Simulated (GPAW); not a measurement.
# W3N4 (Pm-3m) in GPAW: settings compared

One crystal, W3N4, is run at these levels: PBE, TB-mBJ; tasks: equation of state, single point.

Program: GPAW 26.7.0. These are calculated values, not measurements. Logs are shortened: lines on timing, memory, paths and dates and some standing lists are left out, and cuts for length are marked. The log counts tension as positive stress, the text compression.

**1. Starting point**

It takes space group Pm-3m (No. 221, cubic). Conventional cell: a = 4.122 Å, b = 4.122 Å, c = 4.122 Å, α = 90.00°, β = 90.00°, γ = 90.00°. W (site symmetry 4/mmm) is surrounded by 6 N at 2.06 Å. Around N (site symmetry 4/mmm) lie 4 W at 2.06 Å. Around N (site symmetry m-3m) lie 6 W at 2.06 Å.

**2. Equation of state, PBE**

The input, run.py:

```python
from ase import Atoms
from ase.eos import EquationOfState
from ase.io import Trajectory
from ase.units import GPa
from gpaw import GPAW, PW

atoms = Atoms(['W', 'W', 'W', 'N', 'N', 'N', 'N'],
              cell=[[4.122, 0.0, 0.0],
                    [0.0, 4.122, 0.0],
                    [0.0, 0.0, 4.122]],
              scaled_positions=[[0.5, 0.0, 0.5],
                                [0.0, 0.5, 0.5],
                                [0.5, 0.5, 0.0],
                                [0.0, 0.0, 0.5],
                                [0.0, 0.5, 0.0],
                                [0.5, 0.0, 0.0],
                                [0.5, 0.5, 0.5]],
              pbc=True)

traj = Trajectory('eos.traj', 'w')
volumes, energies = [], []
for x in [0.94, 0.96, 0.98, 1.0, 1.02, 1.04, 1.06]:
    a = atoms.copy()
    a.set_cell(atoms.cell * x**(1 / 3), scale_atoms=True)
    calc = GPAW(mode=PW(800),
                xc='PBE',
                kpts={'size': (5, 5, 5), 'gamma': True},
                occupations={'name': 'fermi-dirac', 'width': 0.05},
                nbands=55,
                convergence={'density': 1e-05, 'energy': 1e-05},
                maxiter=150,
                txt=f'eos-{x:.2f}.txt')
    a.calc = calc
    energies.append(a.get_potential_energy(force_consistent=True))
    volumes.append(a.get_volume())
    p = -a.get_stress()[:3].mean() / GPa
    calc.write(f'eos-{x:.2f}.gpw')
    traj.write(a)
    print(f'{x:.2f} {volumes[-1]:10.4f} A^3 {energies[-1]:14.6f} eV {p:9.3f} GPa', flush=True)

v0, e0, B = EquationOfState(volumes, energies, eos='birchmurnaghan').fit()
print(f'V0 = {v0:.4f} A^3, E0 = {e0:.6f} eV, B0 = {B / GPa:.2f} GPa')
```

Potentials or basis: GPAW PAW data sets (gpaw-data 1.2.1), pw.

Run with:

```
$ OMP_NUM_THREADS=1 python run.py
```

Log:

```text
__  _  _
 | _ |_)|_||  |
 |__||  | ||/\| - 26.7.0

Input parameters:
  mode=PW(ecut=800.0),
  convergence={'density': 1e-05, 'energy': 1e-05},
  kpts=MonkhorstPack(size=(5, 5, 5), gamma=True),
  maxiter=150,
  nbands=55,
  occupations=Occupations(name='fermi-dirac', width=0.05),
  xc=XC(name='PBE')

Diagonalizing LCAO Hamiltonian
Converting LCAO to pw mode
   .---------.
  /|         |
 * |         |
 |W|   N     |
 | |         |
 N .--W------.
 |N    W    /
 *----N----*

Atoms  # Å, Bohr magnetons
|   | symbol |        x |        y |        z |    initial magnetic moments |
|---|--------|----------|----------|----------|-----------------------------|
| 0 |      W | 2.018927 | 0.000000 | 2.018927 | ( 0.0000,  0.0000,  0.0000) |
| 1 |      W | 0.000000 | 2.018927 | 2.018927 | ( 0.0000,  0.0000,  0.0000) |
| 2 |      W | 2.018927 | 2.018927 | 0.000000 | ( 0.0000,  0.0000,  0.0000) |
| 3 |      N | 0.000000 | 0.000000 | 2.018927 | ( 0.0000,  0.0000,  0.0000) |
| 4 |      N | 0.000000 | 2.018927 | 0.000000 | ( 0.0000,  0.0000,  0.0000) |
| 5 |      N | 2.018927 | 0.000000 | 0.000000 | ( 0.0000,  0.0000,  0.0000) |
| 6 |      N | 2.018927 | 2.018927 | 2.018927 | ( 0.0000,  0.0000,  0.0000) |

Unit cell  # Å
| periodic |        x |        y |        z |  lengths |    angles |
|----------|----------|----------|----------|----------|-----------|
|      yes | 4.037854 | 0.000000 | 0.000000 | 4.037854 | 90.000000 |
|      yes | 0.000000 | 4.037854 | 0.000000 | 4.037854 | 90.000000 |
|      yes | 0.000000 | 0.000000 | 4.037854 | 4.037854 | 90.000000 |

Number of symmetries: 48
Symmetry operations  # r_c * U_cc + t_c -> r_c
|    | kind |            matrix            |
|----|------|------------------------------|
|  0 |  E   |  1, 0, 0,  0, 1, 0,  0, 0, 1 |
|  1 |  σ   |  1, 0, 0,  0, 1, 0,  0, 0,-1 |
|  2 |  σ   |  1, 0, 0,  0, 0, 1,  0, 1, 0 |
|  3 |  C4  |  1, 0, 0,  0, 0, 1,  0,-1, 0 |
|  4 |  C4  |  1, 0, 0,  0, 0,-1,  0, 1, 0 |
|  5 |  σ   |  1, 0, 0,  0, 0,-1,  0,-1, 0 |
|  6 |  σ   |  1, 0, 0,  0,-1, 0,  0, 0, 1 |
|  7 |  C2  |  1, 0, 0,  0,-1, 0,  0, 0,-1 |
|  8 |  σ   |  0, 1, 0,  1, 0, 0,  0, 0, 1 |
|  9 |  C2  |  0, 1, 0,  1, 0, 0,  0, 0,-1 |
| 10 |  C3  |  0, 1, 0,  0, 0, 1,  1, 0, 0 |
| 11 |  S6  |  0, 1, 0,  0, 0, 1, -1, 0, 0 |
| 12 |  S6  |  0, 1, 0,  0, 0,-1,  1, 0, 0 |
| 13 |  C3  |  0, 1, 0,  0, 0,-1, -1, 0, 0 |
| 14 |  C4  |  0, 1, 0, -1, 0, 0,  0, 0, 1 |
| 15 |  S4  |  0, 1, 0, -1, 0, 0,  0, 0,-1 |
| 16 |  C3  |  0, 0, 1,  1, 0, 0,  0, 1, 0 |
| 17 |  S6  |  0, 0, 1,  1, 0, 0,  0,-1, 0 |
| 18 |  σ   |  0, 0, 1,  0, 1, 0,  1, 0, 0 |
| 19 |  C4  |  0, 0, 1,  0, 1, 0, -1, 0, 0 |
| 20 |  C2  |  0, 0, 1,  0,-1, 0,  1, 0, 0 |
| 21 |  S4  |  0, 0, 1,  0,-1, 0, -1, 0, 0 |
| 22 |  S6  |  0, 0, 1, -1, 0, 0,  0, 1, 0 |
| 23 |  C3  |  0, 0, 1, -1, 0, 0,  0,-1, 0 |
| 24 |  S6  |  0, 0,-1,  1, 0, 0,  0, 1, 0 |
| 25 |  C3  |  0, 0,-1,  1, 0, 0,  0,-1, 0 |
| 26 |  C4  |  0, 0,-1,  0, 1, 0,  1, 0, 0 |
| 27 |  σ   |  0, 0,-1,  0, 1, 0, -1, 0, 0 |
| 28 |  S4  |  0, 0,-1,  0,-1, 0,  1, 0, 0 |
| 29 |  C2  |  0, 0,-1,  0,-1, 0, -1, 0, 0 |
| 30 |  C3  |  0, 0,-1, -1, 0, 0,  0, 1, 0 |
| 31 |  S6  |  0, 0,-1, -1, 0, 0,  0,-1, 0 |
| 32 |  C4  |  0,-1, 0,  1, 0, 0,  0, 0, 1 |
| 33 |  S4  |  0,-1, 0,  1, 0, 0,  0, 0,-1 |
| 34 |  S6  |  0,-1, 0,  0, 0, 1,  1, 0, 0 |
| 35 |  C3  |  0,-1, 0,  0, 0, 1, -1, 0, 0 |
| 36 |  C3  |  0,-1, 0,  0, 0,-1,  1, 0, 0 |
| 37 |  S6  |  0,-1, 0,  0, 0,-1, -1, 0, 0 |
| 38 |  σ   |  0,-1, 0, -1, 0, 0,  0, 0, 1 |
| 39 |  C2  |  0,-1, 0, -1, 0, 0,  0, 0,-1 |
| 40 |  σ   | -1, 0, 0,  0, 1, 0,  0, 0, 1 |
| 41 |  C2  | -1, 0, 0,  0, 1, 0,  0, 0,-1 |
| 42 |  C2  | -1, 0, 0,  0, 0, 1,  0, 1, 0 |
| 43 |  S4  | -1, 0, 0,  0, 0, 1,  0,-1, 0 |
| 44 |  S4  | -1, 0, 0,  0, 0,-1,  0, 1, 0 |
| 45 |  C2  | -1, 0, 0,  0, 0,-1,  0,-1, 0 |
| 46 |  C2  | -1, 0, 0,  0,-1, 0,  0, 0, 1 |
| 47 |  i   | -1, 0, 0,  0,-1, 0,  0, 0,-1 |

BZ-sampling:
  Number of BZ points: 125
  Number of IBZ points: 10

  Monkhorst-Pack size: [5, 5, 5]
  Monkhorst-Pack shift: [0, 0, 0]

K-points  # in reciprocal-cell coordinates
|   |                                coordinates |     weight |
|---|--------------------------------------------|------------|
| 0 | (  0.00000000,   0.00000000,   0.00000000) | 0.00800000 |
| 1 | (  0.20000000,   0.00000000,   0.00000000) | 0.04800000 |
| 2 | (  0.20000000,   0.20000000,   0.00000000) | 0.09600000 |
| 3 | (  0.20000000,   0.20000000,   0.20000000) | 0.06400000 |
| 4 | (  0.40000000,   0.00000000,   0.00000000) | 0.04800000 |
| 5 | (  0.40000000,   0.20000000,   0.00000000) | 0.19200000 |
| 6 | (  0.40000000,   0.20000000,   0.20000000) | 0.19200000 |
| 7 | (  0.40000000,   0.40000000,   0.00000000) | 0.09600000 |
| 8 | (  0.40000000,   0.40000000,   0.20000000) | 0.19200000 |
| 9 | (  0.40000000,   0.40000000,   0.40000000) | 0.06400000 |

Plane wave coefficients: 3407
Cutoff: 800.0 eV

Spin-components: 1 (collinear spins)
Bands:           55
Projectors:      38
Spin-degeneracy: 2
Datatype:        complex128

Parallelization:
  kpt:    1
  domain: 1
  band:   1

Density:
  Valence electrons: 62.0
  Components: 1
  Grid points: [27 27 27]
  Charge: 0.0  # |e|

Potential:
  Grid points: [27 27 27]

species:
  W:
    name:    Tungsten
    Z:       74.0
    valence: 14
    core:    60
    charge:  0.0  # [|e|]
    compensation charges:
      type: gauss
      rc: 0.40  # [Å]
      lmax: 2
    cutoffs:
      filter: 2.36  # [Å]
      core: 3.02  # [Å]
    projectors
    | kind |    occ | energy [eV] | rcut [Å] |
    |------|--------|-------------|----------|
    |   5s |  2.000 |     -78.830 |    1.344 |
    |   6s |  2.000 |      -5.697 |    1.344 |
    |   5p |  6.000 |     -43.233 |    1.355 |
    |   6p |  0.000 |      -1.367 |    1.355 |
    |   5d |  4.000 |      -4.494 |    1.228 |
    |    d |        |      22.717 |    1.228 |

    Using partial waves for W as LCAO basis

  N:
    name:    Nitrogen
    Z:       7.0
    valence: 5
    core:    2
    charge:  0.0  # [|e|]
    compensation charges:
      type: gauss
      rc: 0.18  # [Å]
      lmax: 2
    cutoffs:
      filter: 1.11  # [Å]
      core: 0.96  # [Å]
    projectors
    | kind |    occ | energy [eV] | rcut [Å] |
    |------|--------|-------------|----------|
    |   2s |  2.000 |     -18.583 |    0.603 |
    |   2p |  3.000 |      -7.089 |    0.529 |
    |    s |        |       8.629 |    0.603 |
    |    p |        |      20.123 |    0.529 |
    |    d |        |       0.000 |    0.577 |

    Using partial waves for N as LCAO basis

Reference energy: -1322241.900982  # eV

eigensolver:
  PPCG
  Converge bands: occupied
  niter=2

density mixing:
  MSR1-Mixer
  Pratt-step length: 0.05
  Maximum mixing coefficient: 0.75
  Old densities: 10
  SVD Regularization: 0.005
  Good broyden scale: 1.0
  Trust region scale: 1.0
  Backstep threshold: 4.0
  History deletion threshold: 6.0
  Fourier metric: weight=20.0, sigma=0.015

occupation numbers:
  Fermi-Dirac:
    width: 0.0500  # eV

poisson solver:
  ecut: 6400.0  # eV

xc functional:
  name: PBE with 2 nearest neighbor stencil

convergence criteria:
- Maximum integral of absolute [dens]ity change: 1e-05 electrons / valence electron
- Maximum [total energy] change in last 3 cyles: 1e-05 eV / valence electron
- Maximum integral of absolute [eigenst]ate change: 4e-08 eV^2 / valence electron
maximum number of iterations: 150

SCF iterations
|iter     | |      energy | eigst |  dens |
|---------|-|-------------|-------|-------|
|iter:   1| |  -75.169369 | +0.25 |       |
|iter:   2| |  -72.960818 | -1.85 | -0.88 |
|iter:   3| |  -67.749288 | -0.86 | -0.94 |
|iter:   4| |  -67.607755 | -2.46 | -1.59 |
|iter:   5| |  -67.615622 | -3.20 | -1.88 |
|iter:   6| |  -67.615258 | -4.20 | -2.56 |
|iter:   7| |  -67.615163c| -5.02 | -3.01 |
|iter:   8| |  -67.615217c| -5.90 | -3.40 |
|iter:   9| |  -67.615211c| -7.24 | -4.03 |
|iter:  10| |  -67.615210c| -8.21c| -4.57 |
|iter:  11| |  -67.615210c| -8.38c| -5.39c|

Converged in 11 steps
Energy contributions relative to reference atoms: (reference = -1322241.900982)

Energy contributions:
  Kinetic:         144.033757
  Coulomb:        -133.509663
  Zero:              0.577131
  External:          0.000000
  Xc:              -78.712906
  Entropy:          -0.007059
  Spinorbit:         0.000000
  ----------------------------
  Free energy:     -67.618740
  Extrapolated:    -67.615210

dipole moment: (-35.062789, -35.062789, -35.062789)  # |e|*Ang

Fermi level: 15.754
Eigenvalues  # (at kpt = [0.000, 0.000, 0.000])
| band index |      eig [eV] | occ [0-2] |
|------------|---------------|-----------|
|          0 |       -59.817 |     2.000 |
|        ... |               |           |
|         28 |        13.307 |     2.000 |
|         29 |        13.307 |     2.000 |
|         30 |        13.307 |     2.000 |
|         31 |        14.732 |     2.000 |
|         32 |        14.732 |     2.000 |
|         33 |        14.732 |     2.000 |
[... 8 lines left out ...]
|         42 |        20.791 |     0.000 |
|         43 |        22.390 |     0.000 |
|        ... |               |           |
|         54 |        36.654 |     0.000 |

No gap
No difference between direct/indirect transitions

Stress tensor  # eV/Ang^3
|         x |         y |         z |
|-----------|-----------|-----------|
| -0.364387 |  0.000000 |  0.000000 |
|  0.000000 | -0.364387 |  0.000000 |
|  0.000000 |  0.000000 | -0.364387 |

# Writing to eos-0.94.gpw (mode='')
```

Wall time 4.2 min (1 thread of Arm Neoverse V2, shared host); peak memory 0.4 GiB.

What came out:

```yaml
Equilibrium_volume: "10.68 Å³/atom (rough: see the caveat)"
Bulk_modulus: 348 GPa (rough)
```

Energy against volume, from the lowest point:
```
volume (Å³/atom)  energy (meV/atom)
           9.405             209.57
           9.605             143.19
           9.805              91.11
          10.005              52.17
          10.205              24.57
          10.405               7.56
          10.606               0.00
```

Caveat: the minimum lies near or beyond the end of the volumes run.

**3. Single point, TB-mBJ**

The input, run.py:

```python
from ase import Atoms
from ase.dft.bandgap import bandgap
from ase.io import write
from gpaw import GPAW, PW

atoms = Atoms(['W', 'W', 'W', 'N', 'N', 'N', 'N'],
              cell=[[4.122, 0.0, 0.0],
                    [0.0, 4.122, 0.0],
                    [0.0, 0.0, 4.122]],
              scaled_positions=[[0.5, 0.0, 0.5],
                                [0.0, 0.5, 0.5],
                                [0.5, 0.5, 0.0],
                                [0.0, 0.0, 0.5],
                                [0.0, 0.5, 0.0],
                                [0.5, 0.0, 0.0],
                                [0.5, 0.5, 0.5]],
              pbc=True)

calc = GPAW(mode=PW(800),
            xc='TB09',
            kpts={'size': (6, 6, 6), 'gamma': True},
            occupations={'name': 'fermi-dirac', 'width': 0.05},
            nbands=55,
            convergence={'density': 1e-05, 'energy': 1e-05},
            eigensolver='cg',
            maxiter=150,
            txt='gpaw.txt')
atoms.calc = calc
energy = atoms.get_potential_energy()
calc.write('gs.gpw')
write('result.traj', atoms)
print('Fermi level:', round(calc.get_fermi_level(), 4), 'eV')
print(f'Gap: {bandgap(calc)[0]:.4f} eV, direct: {bandgap(calc, direct=True)[0]:.4f} eV')
```

Potentials or basis: GPAW PAW data sets for LDA (gpaw-data 1.2.1), pw.

Run with:

```
$ OMP_NUM_THREADS=1 python run.py
```

Wall time 8.5 min (1 thread of Arm Neoverse V2, shared host); peak memory 0.41 GiB.

The run converged. Its results:

| Item | Value |
| --- | --- |
| Band gap on the k mesh | none (metal or under the smearing width) |

Levels at points of the mesh, in eV from the Fermi level:
```csv
k point,band 29,band 30,band 31,band 32,band 33,band 34
"(0.00, 0.00, 0.00)",-2.66,-2.66,-2.66,-0.81,-0.81,-0.81
"(0.50, 0.00, 0.00)",-3.79,-1.63,-0.23,-0.08,-0.08,0.12
"(0.50, 0.50, 0.00)",-0.56,0.29,0.43,0.43,0.44,1.30
"(0.50, 0.50, 0.50)",1.18,1.18,1.18,1.76,1.76,1.76
```

Caveat: a model potential gives levels but no total energy; the PAW data sets were made with another functional, which shifts forces and pressure a little.
